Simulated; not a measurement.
# BeGaH3 (singlet): PBE, r2SCAN, PBE0, B3LYP, r2SCANh, BHLYP, wB97M-V over vertical spin and charge gaps and displaced geometries, cc-pVDZ, part 2 of 3

Gaussian basis; cc-pVDZ, all electrons in the functionals. The steps go on from the part before.

## 12. PBE0, charge 0, singlet

in.yaml

```yaml
crystal:
  periodic: [false, false, false]
  atoms:
    - {symbol: Ga, position_ang: [0.000000, 0.000000, 0.273494]}
    - {symbol: Be, position_ang: [0.000000, 0.000000, -1.998913]}
    - {symbol: H, position_ang: [0.000000, 1.319353, 1.148196]}
    - {symbol: H, position_ang: [0.000000, -1.319353, 1.148196]}
    - {symbol: H, position_ang: [0.000000, 0.000000, -3.342377]}
basis:
  gaussian: {orbitals: cc-pVDZ}
hamiltonian: {xc: {name: PBE0}}
output: {orbitals: {seedname: orbitals}}
```

On the command line:

```
$ dft run in.yaml --threads 1 --pin off --events-out ev --progress --plain --max-ram 2393MiB
```

Log (excerpt; [...] marks lines left out):

```text
Functional definition: PBE0
  name "PBE0"
  cite "Adamo & Barone, J. Chem. Phys. 110, 6158 (1999) doi:10.1063/1.478522"
  cite "Perdew, Burke & Ernzerhof, Phys. Rev. Lett. 77, 3865 (1996) doi:10.1103/PhysRevLett.77.3865"
  parent pbe
[...]
580 factors; integrals over basis functions are off by at most 1.4e-3 eV
[...]
mean field -52817.99683780 eV, -1941.0255824649 hartree, gradient 4.4e-5 eV, S^2 0.000000; 0 other end points of the search recorded, 0 dependent functions left out
reference -52817.99687001 eV, -1941.0255836486 hartree; 19, 19 occupied and 37, 37 virtual orbitals, 580 factors
Total energy: -52817.99687001 eV, -1941.0255836486 hartree
```

Run time: 8.6 s. Hardware: 1 thread of AMD EPYC, shared host.

## 13. PBE0, charge 0, triplet

Edit in.yaml of step 12 so:

```diff
@@ -10,2 +10,3 @@
   gaussian: {orbitals: cc-pVDZ}
+magnetization: {spin_polarized: true, initial_magnetization: 2}
 hamiltonian: {xc: {name: PBE0}}
```

The command is unchanged.

Log (excerpt; [...] marks lines left out):

```text
Functional definition: PBE0
  name "PBE0"
  cite "Adamo & Barone, J. Chem. Phys. 110, 6158 (1999) doi:10.1063/1.478522"
  cite "Perdew, Burke & Ernzerhof, Phys. Rev. Lett. 77, 3865 (1996) doi:10.1103/PhysRevLett.77.3865"
  parent pbe
[...]
580 factors; integrals over basis functions are off by at most 1.4e-3 eV
[...]
mean field -52815.59926940 eV, -1940.9374734516 hartree, gradient 4.0e-5 eV, S^2 2.001964; 1 other end points of the search recorded, 0 dependent functions left out
reference -52815.59930140 eV, -1940.9374746273 hartree; 20, 18 occupied and 36, 38 virtual orbitals, 580 factors
Total energy: -52815.59930140 eV, -1940.9374746273 hartree
```

Run time: 13 s. Hardware: 1 thread of AMD EPYC, shared host.

From the report: ⟨S²⟩ of the determinant 2.002 (pure triplet: 2.00).

From charge 0, singlet: +231.3 kJ/mol.

## 14. PBE0, charge 1, doublet

Edit in.yaml of step 13 so:

```diff
@@ -10,4 +10,5 @@
   gaussian: {orbitals: cc-pVDZ}
-magnetization: {spin_polarized: true, initial_magnetization: 2}
+total_charge: 1
+magnetization: {spin_polarized: true, initial_magnetization: 1}
 hamiltonian: {xc: {name: PBE0}}
-output: {orbitals: {seedname: orbitals}}
+output: {forces: true, orbitals: {seedname: orbitals}}
```

The command is unchanged.

Log:

```text
Functional definition: PBE0
  name "PBE0"
  cite "Adamo & Barone, J. Chem. Phys. 110, 6158 (1999) doi:10.1063/1.478522"
  cite "Perdew, Burke & Ernzerhof, Phys. Rev. Lett. 77, 3865 (1996) doi:10.1103/PhysRevLett.77.3865"
  parent pbe
  parameter a = 0.25
  parameter kappa = 0.804
  parameter beta = 0.06672455060314922
  exchange = (1 - a)*pbe_x(kappa = kappa, mu = beta*pi^2/3) + a*exact_x
  correlation = pbe_c(beta = beta)
580 factors; integrals over basis functions are off by at most 1.4e-3 eV
mean field evaluation 1: about -52807.8042 eV, gradient 9.0e0 eV
mean field evaluation 2: about -52808.2023 eV, gradient 5.8e0 eV
mean field evaluation 4: about -52808.5572 eV, gradient 8.2e-1 eV
mean field evaluation 8: about -52808.6369 eV, gradient 5.1e-2 eV
mean field evaluation 16: about -52808.6370 eV, gradient 1.3e-4 eV
mean field -52808.63701573 eV, -1940.6816153484 hartree, gradient 2.0e-5 eV, S^2 0.756099; 1 other end points of the search recorded, 0 dependent functions left out
the calculation of the forces begins
reference -52808.63704901 eV, -1940.6816165713 hartree; 19, 18 occupied and 37, 38 virtual orbitals, 580 factors
Total energy: -52808.63704901 eV, -1940.6816165713 hartree
Atom 0 at     0.000000     0.000000     0.273494 Å, force     0.000000    -0.000000     2.710212 eV/Å
Atom 1 at     0.000000     0.000000    -1.998913 Å, force     0.000000     0.000000    -1.188949 eV/Å
Atom 2 at     0.000000     1.319353     1.148196 Å, force     0.000000     0.414650    -0.731267 eV/Å
Atom 3 at     0.000000    -1.319353     1.148196 Å, force    -0.000000    -0.414650    -0.731267 eV/Å
Atom 4 at     0.000000     0.000000    -3.342377 Å, force    -0.000000     0.000000    -0.058730 eV/Å
Dipole moment:     0.000000    -0.000000    -0.630742 e Å
```

It took 19 s on 1 thread of AMD EPYC, shared host.

From the report: ⟨S²⟩ of the determinant 0.756 (pure doublet: 0.75).

From charge 0, singlet: +903.1 kJ/mol.

## 15. PBE0, displaced geometry v1

in.yaml

```yaml
crystal:
  periodic: [false, false, false]
  atoms:
    - {symbol: Ga, position_ang: [0.001405, 0.001532, 0.276612]}
    - {symbol: Be, position_ang: [0.000572, -0.014610, -2.006948]}
    - {symbol: H, position_ang: [0.048536, 1.364053, 1.097548]}
    - {symbol: H, position_ang: [-0.054241, -1.337468, 1.127350]}
    - {symbol: H, position_ang: [-0.096625, -0.001935, -3.414712]}
basis:
  gaussian: {orbitals: cc-pVDZ}
hamiltonian: {xc: {name: PBE0}}
output: {forces: true, orbitals: {seedname: orbitals}}
```

The command is unchanged.

Log (excerpt; [...] marks lines left out):

```text
Functional definition: PBE0
  name "PBE0"
  cite "Adamo & Barone, J. Chem. Phys. 110, 6158 (1999) doi:10.1063/1.478522"
  cite "Perdew, Burke & Ernzerhof, Phys. Rev. Lett. 77, 3865 (1996) doi:10.1103/PhysRevLett.77.3865"
  parent pbe
[...]
580 factors; integrals over basis functions are off by at most 1.3e-3 eV
[...]
Atom 1 at     0.000572    -0.014610    -2.006948 Å, force    -0.142734     0.026841    -0.734055 eV/Å
Atom 2 at     0.048536     1.364053     1.097548 Å, force    -0.010100    -0.138932     0.035903 eV/Å
Atom 3 at    -0.054241    -1.337468     1.127350 Å, force    -0.001186     0.099745     0.058043 eV/Å
Atom 4 at    -0.096625    -0.001935    -3.414712 Å, force     0.107023    -0.019179     0.790491 eV/Å
Dipole moment:     0.027175    -0.008622    -0.060634 e Å
```

Wall time 9.1 s (1 thread of AMD EPYC, shared host).

From charge 0, singlet: +3.3 kJ/mol.

## 16. PBE0, displaced geometry v2

in.yaml

```yaml
crystal:
  periodic: [false, false, false]
  atoms:
    - {symbol: Ga, position_ang: [0.020659, 0.001565, 0.272909]}
    - {symbol: Be, position_ang: [-0.144215, 0.009939, -1.987904]}
    - {symbol: H, position_ang: [-0.067594, 1.296868, 1.151025]}
    - {symbol: H, position_ang: [0.015514, -1.397108, 1.169239]}
    - {symbol: H, position_ang: [-0.087545, -0.096888, -3.424217]}
basis:
  gaussian: {orbitals: cc-pVDZ}
hamiltonian: {xc: {name: PBE0}}
output: {orbitals: {seedname: orbitals}}
```

Launched as before.

Log (excerpt; [...] marks lines left out):

```text
Functional definition: PBE0
  name "PBE0"
  cite "Adamo & Barone, J. Chem. Phys. 110, 6158 (1999) doi:10.1063/1.478522"
  cite "Perdew, Burke & Ernzerhof, Phys. Rev. Lett. 77, 3865 (1996) doi:10.1103/PhysRevLett.77.3865"
  parent pbe
[...]
580 factors; integrals over basis functions are off by at most 1.3e-3 eV
[...]
mean field -52817.87927399 eV, -1941.0212620748 hartree, gradient 6.2e-5 eV, S^2 0.000000; 0 other end points of the search recorded, 0 dependent functions left out
reference -52817.87930594 eV, -1941.0212632488 hartree; 19, 19 occupied and 37, 37 virtual orbitals, 580 factors
Total energy: -52817.87930594 eV, -1941.0212632488 hartree
```

Wall time 7.1 s (1 thread of AMD EPYC, shared host).

From charge 0, singlet: +11.3 kJ/mol.

## 17. B3LYP, charge 0, singlet

in.yaml

```yaml
crystal:
  periodic: [false, false, false]
  atoms:
    - {symbol: Ga, position_ang: [0.000000, 0.000000, 0.273494]}
    - {symbol: Be, position_ang: [0.000000, 0.000000, -1.998913]}
    - {symbol: H, position_ang: [0.000000, 1.319353, 1.148196]}
    - {symbol: H, position_ang: [0.000000, -1.319353, 1.148196]}
    - {symbol: H, position_ang: [0.000000, 0.000000, -3.342377]}
basis:
  gaussian: {orbitals: cc-pVDZ}
hamiltonian: {xc: {name: B3LYP}}
```

Launched as before.

Log (excerpt; [...] marks lines left out):

```text
Functional definition: B3LYP
  name "B3LYP"
  cite "Stephens, Devlin, Chabalowski & Frisch, J. Phys. Chem. 98, 11623 (1994) doi:10.1021/j100096a001"
  cite "Becke, Phys. Rev. A 38, 3098 (1988) doi:10.1103/PhysRevA.38.3098"
  cite "Lee, Yang & Parr, Phys. Rev. B 37, 785 (1988) doi:10.1103/PhysRevB.37.785"
  cite "Vosko, Wilk & Nusair, Can. J. Phys. 58, 1200 (1980) doi:10.1139/p80-159"
[...]
580 factors; integrals over basis functions are off by at most 1.4e-3 eV
[...]
mean field -52827.51153160 eV, -1941.3752410128 hartree, gradient 6.6e-5 eV, S^2 0.000000; 0 other end points of the search recorded, 0 dependent functions left out
reference -52827.51178134 eV, -1941.3752501906 hartree; 19, 19 occupied and 37, 37 virtual orbitals, 580 factors
Total energy: -52827.51178134 eV, -1941.3752501906 hartree
```

Wall time 8.1 s (1 thread of AMD EPYC, shared host).

## 18. B3LYP, charge 0, triplet

Edit in.yaml of step 17 so:

```diff
@@ -10,2 +10,3 @@
   gaussian: {orbitals: cc-pVDZ}
+magnetization: {spin_polarized: true, initial_magnetization: 2}
 hamiltonian: {xc: {name: B3LYP}}
```

The command is unchanged.

Log (excerpt; [...] marks lines left out):

```text
Functional definition: B3LYP
  name "B3LYP"
  cite "Stephens, Devlin, Chabalowski & Frisch, J. Phys. Chem. 98, 11623 (1994) doi:10.1021/j100096a001"
  cite "Becke, Phys. Rev. A 38, 3098 (1988) doi:10.1103/PhysRevA.38.3098"
  cite "Lee, Yang & Parr, Phys. Rev. B 37, 785 (1988) doi:10.1103/PhysRevB.37.785"
  cite "Vosko, Wilk & Nusair, Can. J. Phys. 58, 1200 (1980) doi:10.1139/p80-159"
[...]
580 factors; integrals over basis functions are off by at most 1.4e-3 eV
[...]
mean field -52824.99466247 eV, -1941.2827477784 hartree, gradient 5.0e-5 eV, S^2 2.001925; 2 other end points of the search recorded, 0 dependent functions left out
reference -52824.99490006 eV, -1941.2827565096 hartree; 20, 18 occupied and 36, 38 virtual orbitals, 580 factors
Total energy: -52824.99490006 eV, -1941.2827565096 hartree
```

Wall time 13 s (1 thread of AMD EPYC, shared host).

From the report: ⟨S²⟩ of the determinant 2.002 (pure triplet: 2.00).

From charge 0, singlet: +242.8 kJ/mol.

## 19. B3LYP, charge 1, doublet

Edit in.yaml of step 18 so:

```diff
@@ -10,3 +10,4 @@
   gaussian: {orbitals: cc-pVDZ}
-magnetization: {spin_polarized: true, initial_magnetization: 2}
+total_charge: 1
+magnetization: {spin_polarized: true, initial_magnetization: 1}
 hamiltonian: {xc: {name: B3LYP}}
```

Launched as before.

Log (excerpt; [...] marks lines left out):

```text
Functional definition: B3LYP
  name "B3LYP"
  cite "Stephens, Devlin, Chabalowski & Frisch, J. Phys. Chem. 98, 11623 (1994) doi:10.1021/j100096a001"
  cite "Becke, Phys. Rev. A 38, 3098 (1988) doi:10.1103/PhysRevA.38.3098"
  cite "Lee, Yang & Parr, Phys. Rev. B 37, 785 (1988) doi:10.1103/PhysRevB.37.785"
  cite "Vosko, Wilk & Nusair, Can. J. Phys. 58, 1200 (1980) doi:10.1139/p80-159"
[...]
580 factors; integrals over basis functions are off by at most 1.4e-3 eV
[...]
mean field -52818.11138996 eV, -1941.0297921791 hartree, gradient 3.4e-6 eV, S^2 0.755852; 1 other end points of the search recorded, 0 dependent functions left out
reference -52818.11163984 eV, -1941.0298013621 hartree; 19, 18 occupied and 37, 38 virtual orbitals, 580 factors
Total energy: -52818.11163984 eV, -1941.0298013621 hartree
```

Run time: 18 s. Hardware: 1 thread of AMD EPYC, shared host.

From the report: ⟨S²⟩ of the determinant 0.756 (pure doublet: 0.75).

From charge 0, singlet: +907.0 kJ/mol.

## 20. B3LYP, displaced geometry v1

in.yaml

```yaml
crystal:
  periodic: [false, false, false]
  atoms:
    - {symbol: Ga, position_ang: [0.001405, 0.001532, 0.276612]}
    - {symbol: Be, position_ang: [0.000572, -0.014610, -2.006948]}
    - {symbol: H, position_ang: [0.048536, 1.364053, 1.097548]}
    - {symbol: H, position_ang: [-0.054241, -1.337468, 1.127350]}
    - {symbol: H, position_ang: [-0.096625, -0.001935, -3.414712]}
basis:
  gaussian: {orbitals: cc-pVDZ}
hamiltonian: {xc: {name: B3LYP}}
```

The command is unchanged.

Log (excerpt; [...] marks lines left out):

```text
Functional definition: B3LYP
  name "B3LYP"
  cite "Stephens, Devlin, Chabalowski & Frisch, J. Phys. Chem. 98, 11623 (1994) doi:10.1021/j100096a001"
  cite "Becke, Phys. Rev. A 38, 3098 (1988) doi:10.1103/PhysRevA.38.3098"
  cite "Lee, Yang & Parr, Phys. Rev. B 37, 785 (1988) doi:10.1103/PhysRevB.37.785"
  cite "Vosko, Wilk & Nusair, Can. J. Phys. 58, 1200 (1980) doi:10.1139/p80-159"
[...]
580 factors; integrals over basis functions are off by at most 1.3e-3 eV
[...]
mean field -52827.46883495 eV, -1941.3736719398 hartree, gradient 8.1e-5 eV, S^2 0.000000; 0 other end points of the search recorded, 0 dependent functions left out
reference -52827.46908480 eV, -1941.3736811219 hartree; 19, 19 occupied and 37, 37 virtual orbitals, 580 factors
Total energy: -52827.46908480 eV, -1941.3736811219 hartree
```

It took 7 s on 1 thread of AMD EPYC, shared host.

From charge 0, singlet: +4.1 kJ/mol.

## 21. B3LYP, displaced geometry v2

in.yaml

```yaml
crystal:
  periodic: [false, false, false]
  atoms:
    - {symbol: Ga, position_ang: [0.020659, 0.001565, 0.272909]}
    - {symbol: Be, position_ang: [-0.144215, 0.009939, -1.987904]}
    - {symbol: H, position_ang: [-0.067594, 1.296868, 1.151025]}
    - {symbol: H, position_ang: [0.015514, -1.397108, 1.169239]}
    - {symbol: H, position_ang: [-0.087545, -0.096888, -3.424217]}
basis:
  gaussian: {orbitals: cc-pVDZ}
hamiltonian: {xc: {name: B3LYP}}
```

Same command.

Log (excerpt; [...] marks lines left out):

```text
Functional definition: B3LYP
  name "B3LYP"
  cite "Stephens, Devlin, Chabalowski & Frisch, J. Phys. Chem. 98, 11623 (1994) doi:10.1021/j100096a001"
  cite "Becke, Phys. Rev. A 38, 3098 (1988) doi:10.1103/PhysRevA.38.3098"
  cite "Lee, Yang & Parr, Phys. Rev. B 37, 785 (1988) doi:10.1103/PhysRevB.37.785"
  cite "Vosko, Wilk & Nusair, Can. J. Phys. 58, 1200 (1980) doi:10.1139/p80-159"
[...]
580 factors; integrals over basis functions are off by at most 1.3e-3 eV
[...]
mean field -52827.38747677 eV, -1941.3706820821 hartree, gradient 1.9e-5 eV, S^2 0.000000; 0 other end points of the search recorded, 0 dependent functions left out
reference -52827.38772686 eV, -1941.3706912725 hartree; 19, 19 occupied and 37, 37 virtual orbitals, 580 factors
Total energy: -52827.38772686 eV, -1941.3706912725 hartree
```

Wall time 9.6 s (1 thread of AMD EPYC, shared host).

From charge 0, singlet: +12.0 kJ/mol.

## 22. r2SCANh, charge 0, singlet

in.yaml

```yaml
crystal:
  periodic: [false, false, false]
  atoms:
    - {symbol: Ga, position_ang: [0.000000, 0.000000, 0.273494]}
    - {symbol: Be, position_ang: [0.000000, 0.000000, -1.998913]}
    - {symbol: H, position_ang: [0.000000, 1.319353, 1.148196]}
    - {symbol: H, position_ang: [0.000000, -1.319353, 1.148196]}
    - {symbol: H, position_ang: [0.000000, 0.000000, -3.342377]}
basis:
  gaussian: {orbitals: cc-pVDZ}
hamiltonian: {xc: {name: r2SCANh}}
```

Launched as before.

Log (excerpt; [...] marks lines left out):

```text
Functional definition: r2SCANh
  name "r2SCANh"
  cite "Bursch, Neugebauer, Ehlert & Grimme, J. Chem. Phys. 156, 134105 (2022) doi:10.1063/5.0086040"
  cite "Furness, Kaplan, Ning, Perdew & Sun, J. Phys. Chem. Lett. 11, 8208 (2020) doi:10.1021/acs.jpclett.0c02405"
  cite "Furness, Kaplan, Ning, Perdew & Sun, J. Phys. Chem. Lett. 11, 9248 (2020) doi:10.1021/acs.jpclett.0c03077"
  parent r2scan
[...]
580 factors; integrals over basis functions are off by at most 1.4e-3 eV
[...]
mean field -52824.68411646 eV, -1941.2713354231 hartree, gradient 6.1e-5 eV, S^2 0.000000; 0 other end points of the search recorded, 0 dependent functions left out
reference -52824.68412877 eV, -1941.2713358754 hartree; 19, 19 occupied and 37, 37 virtual orbitals, 580 factors
Total energy: -52824.68412877 eV, -1941.2713358754 hartree
```

Wall time 9.5 s (1 thread of AMD EPYC, shared host).

(Part 2 of 3 ends here.)
